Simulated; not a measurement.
# TaO2: debugging inputs

The task, for TaO2: alter the input in ways that users do by mistake, and trace each outcome to its cause.

Program: an electronic-structure code. Level of theory: DFT PBE, scalar-relativistic, plane waves, PAW for the base; runs at other levels say so in their headings and inputs. These are calculated values, not measurements.

1 further run of the same task is left out (set aside as unsound or not needed).

### 1 The starting structure

It takes space group P4_2/mnm (No. 136, tetragonal). Conventional cell: a = 5.007 Å, b = 5.007 Å, c = 2.876 Å, α = 90.00°, β = 90.00°, γ = 90.00°. Ta (site symmetry mmm) has 6 O at 2.02 to 2.09 Å as nearest neighbours. Around O (site symmetry m2m) lie 3 Ta at 2.02 to 2.09 Å.

Coordinates:

```cif
data_structure
_symmetry_space_group_name_H-M 'P 1'
_symmetry_Int_Tables_number 1
_cell_length_a 5.0071
_cell_length_b 5.0071
_cell_length_c 2.8761
_cell_angle_alpha 90.000
_cell_angle_beta 90.000
_cell_angle_gamma 90.000
_cell_volume 72.11
loop_
_atom_site_label
_atom_site_type_symbol
_atom_site_fract_x
_atom_site_fract_y
_atom_site_fract_z
_atom_site_occupancy
Ta1 Ta 0.00000 0.00000 0.50000 1
Ta2 Ta 0.50000 0.50000 0.00000 1
O1 O 0.71472 0.28528 0.50000 1
O2 O 0.28528 0.71472 0.50000 1
O3 O 0.21472 0.21472 0.00000 1
O4 O 0.78528 0.78528 0.00000 1
```

Source of the structure: the Materials Project (structure only). It is taken as it stands there.

### 2 The base run, which the others are set against

input.yaml

```yaml
crystal:
  lattice:
    - [5.007146, 0.0, 0.0]
    - [0.0, 5.007146, 0.0]
    - [0.0, 0.0, 2.876101]
  atoms:
    - { symbol: Ta, position: [0.0, 0.0, 0.5] }
    - { symbol: Ta, position: [0.5, 0.5, 0.0] }
    - { symbol: O, position: [0.714724, 0.285276, 0.5] }
    - { symbol: O, position: [0.285276, 0.714724, 0.5] }
    - { symbol: O, position: [0.214724, 0.214724, 0.0] }
    - { symbol: O, position: [0.785276, 0.785276, 0.0] }
basis:
  ecutwfc: 420
kpoints:
  mp_grid: { grid: [8, 8, 12] }
hamiltonian:
  xc: pbe
scf:
  occupations: { method: gaussian, width: 0.1 }
output:
  forces: true
  stress: true
  eigenvalues: true
  populations: true
```

It was run beforehand and gave: -3689.9592 eV/atom at zero smearing, pressure -1.12 GPa, largest force 0.078 eV/Å, no gap on the mesh, in 6 SCF cycles and 24 s.

Besides its fault, a trial may differ from the base in small things (no populations, a cap on cycles, a coarser mesh, a wider smearing) that keep it short.

### 3 Trial 1: an altered input

input.yaml: that of step 2 with these lines changed.

```diff
@@ -2,5 +2,5 @@
   lattice:
-    - [5.007146, 0.0, 0.0]
-    - [0.0, 5.007146, 0.0]
-    - [0.0, 0.0, 2.876101]
+    - [9.4621383771, 0.0, 0.0]
+    - [0.0, 9.4621383771, 0.0]
+    - [0.0, 0.0, 5.4350453629]
   atoms:
@@ -15,3 +15,3 @@
 kpoints:
-  mp_grid: { grid: [8, 8, 12] }
+  mp_grid: { grid: [2, 2, 4] }
 hamiltonian:
@@ -20,2 +20,3 @@
   occupations: { method: gaussian, width: 0.1 }
+  max_iter: 67
 output:
@@ -24,2 +25 @@
   eigenvalues: true
-  populations: true
```

Launch:

```sh
> dft run input.yaml --threads 1 --pin off --max-ram 2560MiB --backend cpu --events-out ev --progress --plain --runs-dir out
```

What it wrote (excerpt; [...] marks lines left out):

```text
Warning: RAYON_NUM_THREADS=1 ignored (pool sized by the plan → 1); use --threads N
band count auto-derived: 32, from the close of a first SCF at 31 (N_el = 50.0; filled up to band 25; 31 by the electrons, moments and atoms)
[...]
Pseudopotentials: kind: paw
Pseudopotential: Ta, paw, valence charge 13, recommended cutoff 420 eV (normal), Ta.paw
Pseudopotential: O, paw, valence charge 6, recommended cutoff 420 eV (normal), O.paw
Functional definition: PBE
[...]
Crystal: 6 atoms, lattice volume = 486.611 Å³
Basis set: ecut = 420 eV, 9515 PW (Γ), exchange–correlation on 128×128×80 points (8 copies of the dense FFT grid, shifted against one another)
Bands: 31, of which v1, the nominal top of the filled ones, is band 25 counted from 1 (24 counted from 0)
Symmetry: 16 space group operations
Space group: P42/mnm (ITA 136), of the structure as read, at distance tolerance 7.9e-5 Å
k-points: 9 of 16
[...]
SCF iter   1: F=—  HF=-22097.712510 eV  |F-HF|=—  |Δ(HF+E_count)|=         —  Δρ=1.90e-1  dr2=4.41e2  ethr=1.77e-3  ⟨swp⟩=5.0  Hψ=1025  notcnv=0
[...]
SCF 1, on 31 bands, converged in 32 iterations: F = -22094.491849 eV; the run's SCF on all bands comes behind
The result of the SCF on 31 bands, without a stress, told ahead of the SCF on all bands, whose result is the run's:
SCF converged after 32 iterations
[...]
  atom   3  O     -0.12150840     0.12150840     0.00000000
  atom   4  O      0.12150840    -0.12150840     0.00000000
  atom   5  O     -0.12150840    -0.12150840     0.00000000
  atom   6  O      0.12150840     0.12150840     0.00000000
[...]
--- Band table (eV; the first three rows and the last of 9) ---
[...]
Of that result alone: the bands leave out some 3.075e-2 electrons a cell, over the threshold 1e-3 (by scf.eigensolver.empty_state_threshold): the first level above them, at -3.5699 eV, would hold 5.073e-2 of 2 at k-index 7, k = (-0.5000, -0.5000, 0.2500) — in the run's first SCF, on fewer [...]
SCF iter   7: F=-22094.492634 eV  HF=-22094.492634 eV  |F-HF|=4.80e-8  |Δ(HF+E_count)|=   1.98e-8  Δρ=2.77e-6  dr2=6.89e-8  ethr=2.00e-10  ⟨swp⟩=4.6  Hψ=1000  notcnv=0
[...]
SCF converged after 39 iterations (32 of them on 31 bands)
the SCF continued from solved bands 1 time: it had met the step criteria, and a check or a search after that, or one behind its result, did not accept the state (scf_continued_from_solved_bands); the iterations above count all of it, but for earlier runs of one resumed from a density
Free energy (F): -22094.492634 eV
[...]
E sigma→0 (E₀):  -22094.363736 eV
Entropy (-TS):   -0.257795 eV (-42.966 meV/atom)
Fermi energy:    -3.708191 eV
[...]
--- Forces (eV/Å), atoms counted from 1 ---
  atom   1  Ta     0.00000000     0.00000000     0.00000000
  atom   2  Ta     0.00000000    -0.00000000     0.00000000
[...]
--- Stress (GPa, compression-positive) ---
       -4.156751       0.000000       0.000000
        0.000000      -4.156751       0.000000
        0.000000       0.000000      -3.358907
  P = ⅓ Tr σ = -3.8908 GPa (-38.908 kbar)
--- Band table (eV; the first three rows and the last of 9) ---
[...]
```

Run time: 75 s. Hardware: 1 thread of Intel Xeon at 2.50GHz (Skylake/Cascade Lake), shared host; peak memory 0.62 GiB.

Cause: The run ends without an error, yet its numbers are not those of the crystal and state that were meant. The fault is lattice vectors in bohr read as angstrom. Every length is 1.89 times too long, so the atoms are nearly free. It gives an energy at zero smearing 7.57 eV per atom above the sound run's, a pressure of -3.9 GPa against -1.1 and a largest force of 0.17 eV/Å against 0.08. The cure is the vectors in angstrom.

### 4 Trial 2

input.yaml: that of step 2 with these lines changed.

```diff
@@ -18,2 +18,3 @@
   xc: pbe
+  hubbard: { sites: [{ species: Fe, l: d, u_eff: 4.0 }] }
 scf:
@@ -24,2 +25 @@
   eigenvalues: true
-  populations: true
```

Launch:

```sh
> dft run input.yaml --threads 1 --pin off --max-ram 2560MiB --backend cpu --events-out ev --progress --plain --runs-dir out
```

What it wrote:

```text
Error: inconsistent input (hamiltonian.hubbard.sites[].species, crystal.atoms): hamiltonian.hubbard: Fe is not a species of this cell
```

It took 0.34 s on 1 thread of Intel Xeon at 2.50GHz (Skylake/Cascade Lake), shared host; peak memory 0.088 GiB.

Cause: The input was turned down. The fault is a Hubbard U on a species that isn't in the cell. The entry names no atom of the cell. Remedy: the entry removed.

### 5 Trial 3

input.yaml: that of step 2 with these lines changed.

```diff
@@ -15,3 +15,3 @@
 kpoints:
-  mp_grid: { grid: [8, 8, 12] }
+  mp_grid: { grid: [1, 1, 1] }
 hamiltonian:
@@ -24,2 +24 @@
   eigenvalues: true
-  populations: true
```

Launch:

```sh
> dft run input.yaml --threads 1 --pin off --max-ram 2560MiB --backend cpu --events-out ev --progress --plain --runs-dir out
```

What it wrote (excerpt; [...] marks lines left out):

```text
Warning: RAYON_NUM_THREADS=1 ignored (pool sized by the plan → 1); use --threads N
[...]
Pseudopotentials: kind: paw
Pseudopotential: Ta, paw, valence charge 13, recommended cutoff 420 eV (normal), Ta.paw
Pseudopotential: O, paw, valence charge 6, recommended cutoff 420 eV (normal), O.paw
Functional definition: PBE
[...]
Crystal: 6 atoms, lattice volume = 72.108 Å³
Basis set: ecut = 420 eV, 1413 PW (Γ), exchange–correlation on 72×72×40 points (8 copies of the dense FFT grid, shifted against one another)
Bands: 31, of which v1, the nominal top of the filled ones, is band 25 counted from 1 (24 counted from 0)
Symmetry: 16 space group operations
Space group: P42/mnm (ITA 136), of the structure as read, at distance tolerance 4.2e-5 Å
k-points: 1
[...]
SCF iter   1: F=—  HF=-22133.804710 eV  |F-HF|=—  |Δ(HF+E_count)|=         —  Δρ=6.46e-2  dr2=2.50e0  ethr=1.77e-3  ⟨swp⟩=5.0  Hψ=130  notcnv=0
[...]
SCF iter  10: F=-22133.115200 eV  HF=-22133.115200 eV  |F-HF|=7.30e-8  |Δ(HF+E_count)|=   1.01e-7  Δρ=1.14e-5  dr2=4.02e-8  ethr=2.00e-10  ⟨swp⟩=4.0  Hψ=144  notcnv=0
[...]
SCF converged after 10 iterations
Free energy (F): -22133.115200 eV
[...]
E sigma→0 (E₀):  -22133.105478 eV
Entropy (-TS):   -0.019442 eV (-3.240 meV/atom)
Fermi energy:    11.871080 eV
[...]
--- Forces (eV/Å), atoms counted from 1 ---
  atom   1  Ta    -0.00000000    -0.00000000     0.00000000
  atom   2  Ta     0.00000000     0.00000000     0.00000000
  atom   3  O     -2.88815849     2.88815849     0.00000000
  atom   4  O      2.88815849    -2.88815849     0.00000000
  atom   5  O     -2.88815849    -2.88815849     0.00000000
  atom   6  O      2.88815849     2.88815849     0.00000000
[...]
--- Stress (GPa, compression-positive) ---
       -2.412429       0.000000       0.000000
        0.000000      -2.412429       0.000000
        0.000000       0.000000      49.943029
  P = ⅓ Tr σ = 15.0394 GPa (150.394 kbar)
--- Band table (eV) ---
[...]
```

Run time: 2.1 s. Hardware: 1 thread of Intel Xeon at 2.50GHz (Skylake/Cascade Lake), shared host; peak memory 0.3 GiB.

Cause: The run ends without an error, yet its numbers are not those of the crystal and state that were meant. The fault is one k-point for a metal. One point can't sample a Fermi surface. It gives an energy at zero smearing 1.11 eV per atom above the sound run's, a pressure of 15.0 GPa against -1.1, a largest force of 4.08 eV/Å against 0.08 and a gap of 0.27 eV where the sound run has none. Remedy: a converged mesh.

### 6 Trial 4

input.yaml: that of step 2 with these lines changed.

```diff
@@ -20,2 +20,4 @@
   occupations: { method: gaussian, width: 0.1 }
+  max_iter: 12
+  convergence: { dr2_threshold: "1e-19 eV" }
 output:
@@ -24,2 +26 @@
   eigenvalues: true
-  populations: true
```

Launch:

```sh
> dft run input.yaml --threads 1 --pin off --max-ram 2560MiB --backend cpu --events-out ev --progress --plain --runs-dir out
```

What it wrote:

```text
Warning: RAYON_NUM_THREADS=1 ignored (pool sized by the plan → 1); use --threads N
Engine: dft, x86_64-unknown-linux-gnu
Pseudopotentials: kind: paw
Pseudopotential: Ta, paw, valence charge 13, recommended cutoff 420 eV (normal), Ta.paw
Pseudopotential: O, paw, valence charge 6, recommended cutoff 420 eV (normal), O.paw
Functional definition: PBE
  parameter kappa = 0.804
  parameter beta = 0.06672455060314922
  exchange = pbe_x(kappa = kappa, mu = beta*pi^2/3)
  correlation = pbe_c(beta = beta)
Crystal: 6 atoms, lattice volume = 72.108 Å³
Basis set: ecut = 420 eV, 1413 PW (Γ), exchange–correlation on 72×72×40 points (8 copies of the dense FFT grid, shifted against one another)
Bands: 31, of which v1, the nominal top of the filled ones, is band 25 counted from 1 (24 counted from 0)
Symmetry: 16 space group operations
Space group: P42/mnm (ITA 136), of the structure as read, at distance tolerance 4.2e-5 Å
k-points: 105 of 768
Non-local potential: Ta, projectors of the file, l = 0: 3, l = 1: 2, l = 2: 2, l = 3: 1
Non-local potential: O, projectors of the file, l = 0: 2, l = 1: 2, l = 2: 1
PAW form: soft (Blöchl's): semilocal exchange-correlation on the pseudo side does not see the compensation charge
PAW one-centre angular grid: Ta, 590 points (default); XC on 64 Gauss nodes
PAW one-centre angular grid: O, 110 points (default); XC on 64 Gauss nodes
Initial density: superposition of atomic densities (neutral atoms: chi_scale 0, normalization atom), corrected by the library's trained network
Initial wavefunctions: pseudopotential atomic-orbital guess
Functional: x = pbe(κ = 0.804, μ = 0.2195149727645171), c = pbe(β = 0.06672455060314922)
SCF iter   1: F=—  HF=-22139.764160 eV  |F-HF|=—  |Δ(HF+E_count)|=         —  Δρ=5.18e-3  dr2=1.05e-2  ethr=1.77e-3  ⟨swp⟩=5.5  Hψ=13778  notcnv=0  defer=3
preconditioner: auto → LDOS  [metal: Δε(μ)=0.032 eV  Ē_g=11.238 eV  σ=0.100 eV  W_gap=0.18  n_scr=22 (ndim 8)  ℏωp=25.5 eV  f_vac=0.040  D(μ)=3.16/eV (n_scr^D=30)  β→1.0]
SCF iter   2: F=—  HF=-22139.763168 eV  |F-HF|=—  |Δ(HF+E_count)|=   9.92e-4  Δρ=1.59e-3  dr2=8.69e-4  ethr=2.11e-5  ⟨swp⟩=2.9  Hψ=6842  notcnv=0  defer=3
SCF iter   3: F=—  HF=-22139.763033 eV  |F-HF|=—  |Δ(HF+E_count)|=   1.35e-4  Δρ=4.46e-4  dr2=1.08e-4  ethr=1.74e-6  ⟨swp⟩=2.0  Hψ=4986  notcnv=0  defer=3
SCF iter   4: F=—  HF=-22139.763032 eV  |F-HF|=—  |Δ(HF+E_count)|=   1.24e-6  Δρ=1.23e-4  dr2=7.08e-6  ethr=2.15e-7  ⟨swp⟩=2.0  Hψ=4914  notcnv=0  defer=3
SCF iter   5: F=—  HF=-22139.762995 eV  |F-HF|=—  |Δ(HF+E_count)|=   3.68e-5  Δρ=2.68e-5  dr2=2.89e-7  ethr=1.42e-8  ⟨swp⟩=2.0  Hψ=4523  notcnv=0  defer=3
SCF iter   6: F=—  HF=-22139.762997 eV  |F-HF|=—  |Δ(HF+E_count)|=   2.13e-6  Δρ=6.13e-6  dr2=1.62e-8  ethr=5.78e-10  ⟨swp⟩=2.0  Hψ=5288  notcnv=0  defer=3
SCF iter   7: F=—  HF=-22139.762997 eV  |F-HF|=—  |Δ(HF+E_count)|=   1.06e-8  Δρ=1.41e-6  dr2=5.73e-10  ethr=3.25e-11  ⟨swp⟩=2.0  Hψ=5031  notcnv=0  defer=3
SCF iter   8: F=—  HF=-22139.762997 eV  |F-HF|=—  |Δ(HF+E_count)|=  8.99e-10  Δρ=3.11e-7  dr2=2.86e-11  ethr=1.15e-12  ⟨swp⟩=2.0  Hψ=5407  notcnv=0  defer=3
SCF iter   9: F=—  HF=-22139.762997 eV  |F-HF|=—  |Δ(HF+E_count)|=  4.37e-11  Δρ=4.83e-8  dr2=9.66e-13  ethr=5.72e-14 (applied; sched 1.00e-12)  ⟨swp⟩=2.0  Hψ=5471  notcnv=0  defer=106
SCF iter  10: F=—  HF=-22139.762997 eV  |F-HF|=—  |Δ(HF+E_count)|=  3.64e-12  Δρ=8.24e-9  dr2=1.87e-14  ethr=1.00e-12  ⟨swp⟩=5.1  Hψ=10938  notcnv=0
SCF iter  11: F=—  HF=-22139.762997 eV  |F-HF|=—  |Δ(HF+E_count)|=  3.64e-12  Δρ=1.83e-9  dr2=1.37e-15  ethr=1.00e-12  ⟨swp⟩=1.0  Hψ=9306  notcnv=0
SCF iter  12: F=—  HF=-22139.762997 eV  |F-HF|=—  |Δ(HF+E_count)|=  7.28e-12  Δρ=3.48e-10  dr2=4.92e-17  ethr=1.00e-12  ⟨swp⟩=1.0  Hψ=9179  notcnv=0
Error: did not converge after 12 iterations: dr2 = 4.92e-17 (threshold 1.00e-19), under the density mixer `msr1`, which `scf.mixing.algorithm: auto` chose by the deck's other keys (type `scf.mixing.algorithm: msr1` to keep it); raise `scf.max_iter`, which need not help a stalled SCF, or adjust the mixing (`scf.mixing`) or, under a smearing, its width (`scf.occupations.width`, in either direction: another width is another result); this SCF holds its density and magnetisation to the symmetry operations that it keeps, and cannot end on a state that breaks one of them: if the state sought breaks one, re-run with `crystal.symmetry.detect: false`, without `crystal.symmetry.time_reversal: true`, on a non-collinear deck whose state breaks time reversal, with `crystal.symmetry.time_reversal: false` beside it (there exact exchange or a DFT+U term alone can polarise the run; a magnetic state wants starting moments), where the deck allows it (that run may end on another state, and need not converge either); this run sums exchange and correlation on more points than the dense box has (`basis.xc_grid`), where a deck that converges on the dense box may not converge: try another level (where the key is left out runs that use forces, runs that use the stress, dielectric runs by a finite field, finite-displacement phonons, runs of phonons.displacement_patterns under a GGA or a meta-GGA, phonons by method: dfpt, dielectric runs by the response, runs on support functions, runs on PAW files under a meta-GGA or a hybrid on one, runs at kind: all_electron or under a hybrid on a GGA, runs under a text's formulas of a gradient, and runs on PAW files that evaluate rPW86 or Becke's exchange or LYP's correlation can take a finer level, which can go by the root key accuracy; a number is taken as typed), or, where it is served, `1`, the dense box, on which forces and the stress change with where the atoms sit on the grid; a lower level also moves a field's Born charges, by the response (dielectric, § Limitations, in the input reference) or by a finite field; under a meta-GGA, try another mixer (`scf.mixing.algorithm: anderson` or `broyden`); mind that the stability of the state on which such a run converges can go unchecked at the default of `scf.lower_state_search`; see `basis.xc_grid`, Limitations — the other mixer that `auto` picks from is left to try (`scf.mixing.algorithm: broyden`); it can need more iterations, either can converge an SCF that the other leaves open, and the two can end on different states; the input reference at `scf.mixing.algorithm` says more, and from which start to try it
```

Run time: 30 s. Hardware: 1 thread of Intel Xeon at 2.50GHz (Skylake/Cascade Lake), shared host; peak memory 0.44 GiB.

What went wrong: The run did not converge. The fault is an SCF threshold too tight for the iterations allowed. The residual can't fall so far within the iterations allowed. The cure is the default threshold.

### 7 Results

| quantity | value |
| --- | --- |
| trial 1 | lattice vectors in bohr read as angstrom: converged, wrong result |
| trial 2 | a Hubbard U on a species that isn't in the cell: refused |
| trial 3 | one k-point for a metal: converged, wrong result |
| trial 4 | an SCF threshold too tight for the iterations allowed: not converged |

In words: Of the 4 altered inputs in this session: 1 refused, 1 not converged or ended by an error and 2 finished with a wrong result. Those that finish are the dangerous kind: their numbers look like results, and only the log's warnings or a comparison with a sound run give them away. Spin-orbit coupling is left out, which matters for the bands of Ta.
